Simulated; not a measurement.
# TiC (singlet): one geometry, many settings, part 2 of 2

Gaussian basis; the settings change from run to run. The steps go on from the part before.

**4. CCSD(T) on RHF/x2c-TZVPPall**

Contents of in.yaml:

```yaml
crystal:
  periodic: [false, false, false]
  atoms:
    - {symbol: Ti, position_ang: [0.000000, 0.000000, 0.000000]}
    - {symbol: C, position_ang: [0.000000, 0.000000, 1.578870]}
basis:
  gaussian: {orbitals: x2c-TZVPPall}
magnetization: {spin_polarized: false}
correlation: {method: ccsd_t, electrons: outside_noble_gas, diis_vectors: 1}
accuracy: high
output: {forces: true}
```

On the command line:

```bash
$ dft run in.yaml --threads 1 --pin off --events-out ev --progress --plain --max-ram 2393MiB
```

Output:

```text
Functional definition: HF
  name "HF"
  cite "Fock, Z. Phys. 61, 126 (1930) doi:10.1007/BF01340294"
  parent pbe
  exchange = exact_x
  correlation = 0
1368 factors; integrals over basis functions are off by at most 4.3e-9 eV
mean field evaluation 1: about -24211.3118 eV, gradient 8.0e1 eV
mean field evaluation 2: about -24211.3199 eV, gradient 8.0e1 eV
mean field evaluation 4: about -24227.2075 eV, gradient 9.5e0 eV
mean field evaluation 8: about -24227.7933 eV, gradient 1.7e0 eV
mean field evaluation 16: about -24228.3014 eV, gradient 4.4e-2 eV
mean field evaluation 32: about -24228.1526 eV, gradient 1.4e0 eV
mean field evaluation 64: about -24227.2650 eV, gradient 1.8e1 eV
mean field evaluation 96: about -24225.0555 eV, gradient 4.0e0 eV
mean field evaluation 128: about -24225.5252 eV, gradient 3.8e0 eV
mean field evaluation 160: about -24224.4213 eV, gradient 1.0e1 eV
mean field evaluation 192: about -24225.6037 eV, gradient 1.7e-4 eV
mean field evaluation 224: about -24220.1311 eV, gradient 4.5e1 eV
mean field evaluation 256: about -24223.7189 eV, gradient 1.6e-2 eV
mean field evaluation 288: about -24225.0011 eV, gradient 1.2e-3 eV
mean field evaluation 320: about -24225.6037 eV, gradient 8.1e-4 eV
mean field evaluation 352: about -24223.5992 eV, gradient 3.2e0 eV
mean field evaluation 384: about -24223.7190 eV, gradient 4.2e-2 eV
mean field evaluation 416: about -24223.6044 eV, gradient 3.5e-3 eV
mean field evaluation 448: about -24221.6316 eV, gradient 5.5e-3 eV
mean field evaluation 480: about -24215.8974 eV, gradient 3.0e1 eV
mean field evaluation 512: about -24217.0125 eV, gradient 2.7e-1 eV
mean field evaluation 544: about -24211.9426 eV, gradient 3.6e1 eV
mean field evaluation 576: about -24225.8775 eV, gradient 1.2e0 eV
mean field evaluation 608: about -24225.6037 eV, gradient 1.3e-2 eV
mean field evaluation 640: about -24225.0011 eV, gradient 9.4e-3 eV
mean field evaluation 672: about -24223.7191 eV, gradient 1.6e-3 eV
mean field evaluation 704: about -24219.4576 eV, gradient 1.1e1 eV
mean field evaluation 736: about -24222.2129 eV, gradient 5.8e0 eV
mean field evaluation 768: about -24225.1935 eV, gradient 5.0e0 eV
mean field evaluation 800: about -24228.3014 eV, gradient 2.8e-3 eV
mean field evaluation 832: about -24223.6044 eV, gradient 3.1e-4 eV
mean field evaluation 864: about -24223.7190 eV, gradient 2.4e-2 eV
mean field -24228.30143156 eV, -890.3736550772 hartree, gradient 2.3e-8 eV, S^2 0.000000; 10 other end points of the search recorded, 0 dependent functions left out; unrestricted orbitals would lower it
mean field evaluation 896: about -24228.9744 eV, gradient 4.7e0 eV
mean field evaluation 928: about -24175.0393 eV, gradient 1.0e2 eV
mean field evaluation 960: about -24228.9136 eV, gradient 1.9e0 eV
mean field evaluation 992: about -24228.3454 eV, gradient 5.5e-1 eV
mean field evaluation 1024: about -24228.5278 eV, gradient 1.1e0 eV
mean field evaluation 1056: about -24229.4026 eV, gradient 2.3e0 eV
mean field evaluation 1088: about -24228.8769 eV, gradient 1.1e-1 eV
mean field evaluation 1120: about -24224.8640 eV, gradient 1.9e1 eV
mean field evaluation 1152: about -24228.0043 eV, gradient 1.3e-1 eV
mean field evaluation 1184: about -24228.6440 eV, gradient 3.7e-2 eV
mean field evaluation 1216: about -24228.3014 eV, gradient 5.0e-3 eV
mean field evaluation 1248: about -24229.4880 eV, gradient 8.3e-1 eV
mean field evaluation 1280: about -24228.6738 eV, gradient 4.0e0 eV
mean field evaluation 1312: about -24229.5850 eV, gradient 6.5e-1 eV
mean field evaluation 1344: about -24225.8521 eV, gradient 2.0e1 eV
mean field evaluation 1376: about -24228.4894 eV, gradient 3.3e0 eV
mean field evaluation 1408: about -24228.9168 eV, gradient 3.8e-1 eV
mean field evaluation 1440: about -24227.3073 eV, gradient 2.4e0 eV
determinant -24228.30143156 eV, -890.3736550772 hartree, with singles and doubles -24236.50248791 eV, -890.6750383393 hartree
determinant -24225.83158712 eV, -890.2828899681 hartree, with singles and doubles -24233.88447893 eV, -890.5788282838 hartree
determinant -24225.60367644 eV, -890.2745144053 hartree, with singles and doubles -24232.87100100 eV, -890.5415836568 hartree
determinant -24225.00112474 eV, -890.2523710386 hartree, with singles and doubles -24232.04646808 eV, -890.5112826309 hartree
determinant -24223.60442830 eV, -890.2010433912 hartree, with singles and doubles -24230.51118694 eV, -890.4548620898 hartree
unrestricted determinant -24229.59308125 eV, -890.4211223279 hartree, S^2 1.9226
10 core orbitals not correlated: weight in the atoms' cores, before any rotation towards them, 0.991 or more for the frozen orbitals, at most 0.006 for the correlated occupied ones
reference -24228.30143156 eV, -890.3736550772 hartree; 4, 4 occupied and 81, 81 virtual orbitals, 1368 factors
second order -8.53970820 eV of doubles, -0.00000000 eV of singles
cycle   1  -8.06315028 eV  change   -2.5e-1 eV  update   3.6e-2
cycle   2  -8.12318250 eV  change   -6.0e-2 eV  update   1.6e-2
cycle   3  -8.09944022 eV  change    2.4e-2 eV  update   1.1e-2
cycle   4  -8.12254902 eV  change   -2.3e-2 eV  update   8.0e-3
cycle   5  -8.11236877 eV  change    1.0e-2 eV  update   6.5e-3
cycle   6  -8.12227372 eV  change   -9.9e-3 eV  update   5.3e-3
cycle   7  -8.11823220 eV  change    4.0e-3 eV  update   4.5e-3
cycle   8  -8.12464206 eV  change   -6.4e-3 eV  update   4.0e-3
cycle   9  -8.12154230 eV  change    3.1e-3 eV  update   3.4e-3
cycle  10  -8.12552369 eV  change   -4.0e-3 eV  update   3.1e-3
cycle  11  -8.12343891 eV  change    2.1e-3 eV  update   2.7e-3
cycle  12  -8.12650602 eV  change   -3.1e-3 eV  update   2.5e-3
cycle  13  -8.12460258 eV  change    1.9e-3 eV  update   2.1e-3
cycle  14  -8.12687679 eV  change   -2.3e-3 eV  update   2.0e-3
cycle  15  -8.12550872 eV  change    1.4e-3 eV  update   1.7e-3
cycle  16  -8.12723063 eV  change   -1.7e-3 eV  update   1.6e-3
cycle  17  -8.12605604 eV  change    1.2e-3 eV  update   1.4e-3
cycle  18  -8.12748701 eV  change   -1.4e-3 eV  update   1.3e-3
cycle  19  -8.12656660 eV  change    9.2e-4 eV  update   1.1e-3
cycle  20  -8.12760631 eV  change   -1.0e-3 eV  update   1.0e-3
cycle  21  -8.12690019 eV  change    7.1e-4 eV  update   8.7e-4
cycle  22  -8.12780276 eV  change   -9.0e-4 eV  update   8.0e-4
cycle  23  -8.12718712 eV  change    6.2e-4 eV  update   6.9e-4
cycle  24  -8.12785363 eV  change   -6.7e-4 eV  update   6.4e-4
cycle  25  -8.12741891 eV  change    4.3e-4 eV  update   5.5e-4
cycle  26  -8.12797421 eV  change   -5.6e-4 eV  update   5.1e-4
cycle  27  -8.12758033 eV  change    3.9e-4 eV  update   4.4e-4
cycle  28  -8.12802070 eV  change   -4.4e-4 eV  update   4.1e-4
cycle  29  -8.12773741 eV  change    2.8e-4 eV  update   3.5e-4
cycle  30  -8.12807582 eV  change   -3.4e-4 eV  update   3.3e-4
cycle  31  -8.12783593 eV  change    2.4e-4 eV  update   2.8e-4
cycle  32  -8.12812565 eV  change   -2.9e-4 eV  update   2.6e-4
cycle  33  -8.12793468 eV  change    1.9e-4 eV  update   2.2e-4
cycle  34  -8.12814591 eV  change   -2.1e-4 eV  update   2.1e-4
cycle  35  -8.12800144 eV  change    1.4e-4 eV  update   1.8e-4
cycle  36  -8.12818623 eV  change   -1.8e-4 eV  update   1.7e-4
cycle  37  -8.12805889 eV  change    1.3e-4 eV  update   1.4e-4
cycle  38  -8.12819624 eV  change   -1.4e-4 eV  update   1.3e-4
cycle  39  -8.12810650 eV  change    9.0e-5 eV  update   1.1e-4
cycle  40  -8.12822080 eV  change   -1.1e-4 eV  update   1.1e-4
cycle  41  -8.12813987 eV  change    8.1e-5 eV  update   9.1e-5
cycle  42  -8.12823030 eV  change   -9.0e-5 eV  update   8.5e-5
cycle  43  -8.12817221 eV  change    5.8e-5 eV  update   7.3e-5
cycle  44  -8.12824205 eV  change   -7.0e-5 eV  update   6.8e-5
cycle  45  -8.12819292 eV  change    4.9e-5 eV  update   5.9e-5
cycle  46  -8.12825221 eV  change   -5.9e-5 eV  update   5.4e-5
cycle  47  -8.12821315 eV  change    3.9e-5 eV  update   4.6e-5
cycle  48  -8.12825646 eV  change   -4.3e-5 eV  update   4.3e-5
cycle  49  -8.12822671 eV  change    3.0e-5 eV  update   3.8e-5
cycle  50  -8.12826476 eV  change   -3.8e-5 eV  update   3.5e-5
cycle  51  -8.12823821 eV  change    2.7e-5 eV  update   3.0e-5
cycle  52  -8.12826685 eV  change   -2.9e-5 eV  update   2.8e-5
cycle  53  -8.12824835 eV  change    1.9e-5 eV  update   2.4e-5
cycle  54  -8.12827179 eV  change   -2.3e-5 eV  update   2.2e-5
cycle  55  -8.12825502 eV  change    1.7e-5 eV  update   1.9e-5
cycle  56  -8.12827398 eV  change   -1.9e-5 eV  update   1.8e-5
cycle  57  -8.12826235 eV  change    1.2e-5 eV  update   1.5e-5
cycle  58  -8.12827618 eV  change   -1.4e-5 eV  update   1.4e-5
cycle  59  -8.12826622 eV  change    1.0e-5 eV  update   1.2e-5
cycle  60  -8.12827875 eV  change   -1.3e-5 eV  update   1.1e-5
cycle  61  -8.12826999 eV  change    8.8e-6 eV  update   9.6e-6
cycle  62  -8.12827904 eV  change   -9.1e-6 eV  update   9.0e-6
cycle  63  -8.12827325 eV  change    5.8e-6 eV  update   7.8e-6
cycle  64  -8.12828117 eV  change   -7.9e-6 eV  update   7.2e-6
cycle  65  -8.12827539 eV  change    5.8e-6 eV  update   6.1e-6
cycle  66  -8.12828161 eV  change   -6.2e-6 eV  update   5.7e-6
cycle  67  -8.12827747 eV  change    4.1e-6 eV  update   4.9e-6
cycle  68  -8.12828232 eV  change   -4.8e-6 eV  update   4.6e-6
cycle  69  -8.12827844 eV  change    3.9e-6 eV  update   3.9e-6
cycle  70  -8.12828266 eV  change   -4.2e-6 eV  update   3.7e-6
cycle  71  -8.12828042 eV  change    2.2e-6 eV  update   3.2e-6
cycle  72  -8.12828319 eV  change   -2.8e-6 eV  update   3.0e-6
cycle  73  -8.12828106 eV  change    2.1e-6 eV  update   2.6e-6
cycle  74  -8.12828391 eV  change   -2.9e-6 eV  update   2.4e-6
cycle  75  -8.12828232 eV  change    1.6e-6 eV  update   2.0e-6
cycle  76  -8.12828355 eV  change   -1.2e-6 eV  update   1.9e-6
cycle  77  -8.12828205 eV  change    1.5e-6 eV  update   1.7e-6
cycle  78  -8.12828467 eV  change   -2.6e-6 eV  update   1.4e-6
cycle  79  -8.12828309 eV  change    1.6e-6 eV  update   1.1e-6
cycle  80  -8.12828380 eV  change   -7.1e-7 eV  update   1.0e-6
cycle  81  -8.12828345 eV  change    3.5e-7 eV  update   9.1e-7
cycle  82  -8.12828489 eV  change   -1.4e-6 eV  update   8.2e-7
cycle  83  -8.12828378 eV  change    1.1e-6 eV  update   5.8e-7
cycle  84  -8.12828436 eV  change   -5.8e-7 eV  update   5.3e-7
cycle  85  -8.12828422 eV  change    1.4e-7 eV  update   4.6e-7
cycle  86  -8.12828480 eV  change   -5.8e-7 eV  update   4.2e-7
cycle  87  -8.12828427 eV  change    5.3e-7 eV  update   3.1e-7
cycle  88  -8.12828467 eV  change   -4.0e-7 eV  update   2.7e-7
cycle  89  -8.12828455 eV  change    1.2e-7 eV  update   2.2e-7
cycle  90  -8.12828472 eV  change   -1.7e-7 eV  update   2.1e-7
cycle  91  -8.12828454 eV  change    1.9e-7 eV  update   1.8e-7
cycle  92  -8.12828480 eV  change   -2.6e-7 eV  update   1.5e-7
cycle  93  -8.12828467 eV  change    1.4e-7 eV  update   1.2e-7
cycle  94  -8.12828474 eV  change   -6.8e-8 eV  update   1.1e-7
cycle  95  -8.12828468 eV  change    5.1e-8 eV  update   1.0e-7
cycle  96  -8.12828485 eV  change   -1.6e-7 eV  update   8.7e-8
cycle  97  -8.12828473 eV  change    1.1e-7 eV  update   6.3e-8
cycle  98  -8.12828478 eV  change   -5.4e-8 eV  update   5.9e-8
cycle  99  -8.12828477 eV  change    1.6e-8 eV  update   5.2e-8
cycle 100  -8.12828484 eV  change   -7.4e-8 eV  update   4.7e-8
cycle 101  -8.12828478 eV  change    6.3e-8 eV  update   3.3e-8
cycle 102  -8.12828482 eV  change   -3.9e-8 eV  update   3.0e-8
cycle 103  -8.12828481 eV  change    9.6e-9 eV  update   2.5e-8
cycle 104  -8.12828483 eV  change   -2.5e-8 eV  update   2.4e-8
cycle 105  -8.12828481 eV  change    2.5e-8 eV  update   1.9e-8
cycle 106  -8.12828484 eV  change   -2.6e-8 eV  update   1.6e-8
cycle 107  -8.12828482 eV  change    1.1e-8 eV  update   1.3e-8
cycle 108  -8.12828483 eV  change   -7.5e-9 eV  update   1.2e-8
cycle 109  -8.12828482 eV  change    7.5e-9 eV  update   1.1e-8
cycle 110  -8.12828484 eV  change   -1.7e-8 eV  update   9.2e-9
cycle 111  -8.12828483 eV  change    1.1e-8 eV  update   6.9e-9
cycle 112  -8.12828484 eV  change   -4.9e-9 eV  update   6.5e-9
cycle 113  -8.12828483 eV  change    2.1e-9 eV  update   5.8e-9
cycle 114  -8.12828484 eV  change   -8.9e-9 eV  update   5.2e-9
cycle 115  -8.12828484 eV  change    7.1e-9 eV  update   3.6e-9
cycle 116  -8.12828484 eV  change   -3.9e-9 eV  update   3.3e-9
cycle 117  -8.12828484 eV  change   8.9e-10 eV  update   2.8e-9
cycle 118  -8.12828484 eV  change   -3.4e-9 eV  update   2.7e-9
cycle 119  -8.12828484 eV  change    3.2e-9 eV  update   2.0e-9
cycle 120  -8.12828484 eV  change   -2.6e-9 eV  update   1.7e-9
cycle 121  -8.12828484 eV  change   8.4e-10 eV  update   1.4e-9
cycle 122  -8.12828484 eV  change  -9.9e-10 eV  update   1.3e-9
cycle 123  -8.12828484 eV  change    1.1e-9 eV  update   1.1e-9
cycle 124  -8.12828484 eV  change   -1.7e-9 eV  update  9.5e-10
cycle 125  -8.12828484 eV  change   9.6e-10 eV  update  7.5e-10
perturbative correction -0.75808454 eV, -0.0278590929 hartree
WARN: the results are in doubt because among natural orbitals full CI differs from the method by -0.087 eV
the calculation of the forces begins
Total energy: -24237.18780094 eV, -890.7002231285 hartree
Relativity: scalar
Atom 0 at     0.000000     0.000000     0.000000 Å, force     0.000000    -0.000000    -2.218482 eV/Å
Atom 1 at     0.000000     0.000000     1.578870 Å, force    -0.000000     0.000000     2.218482 eV/Å
Dipole moment:    -0.000000    -0.000000    -1.575701 e Å
In doubt: among natural orbitals full CI differs from the method by -0.087 eV
```

It took 3.5 min on 1 thread of Intel Xeon at 2.50GHz, shared host; peak memory 0.65 GiB.

From the report: correlation -8.8864 eV; T1 0.083; largest double amplitude 0.07. Mind the lines of doubt at the end of the log.

**5. The runs in one table**

 † marks a result that the program doubts.

```csv
level,correlated,functions,energy (eV),time
HF/def2-SVP (relativity set),,45,-24207.5220,21 s
CCSD on RHF/6-31G †,outside noble gas,38,-24112.7513,32 s
CCSD(T) on RHF/x2c-TZVPPall †,outside noble gas,95,-24237.1878,3.5 min
```

**6. What came out**

The summary covers parts 1 to 2.

| quantity | value |
| --- | --- |
| runs | 3 |
| quickest | HF/def2-SVP (relativity set), 21 s |
| slowest | CCSD(T) on RHF/x2c-TZVPPall †, 3.5 min |

What this shows: Total energies in different bases, with other cores or another treatment of relativity can't be set against each other. CCSD(T) on RHF/x2c-TZVPPall † took 10 times as long as HF/def2-SVP (relativity set); the jobs differ in more than the method.
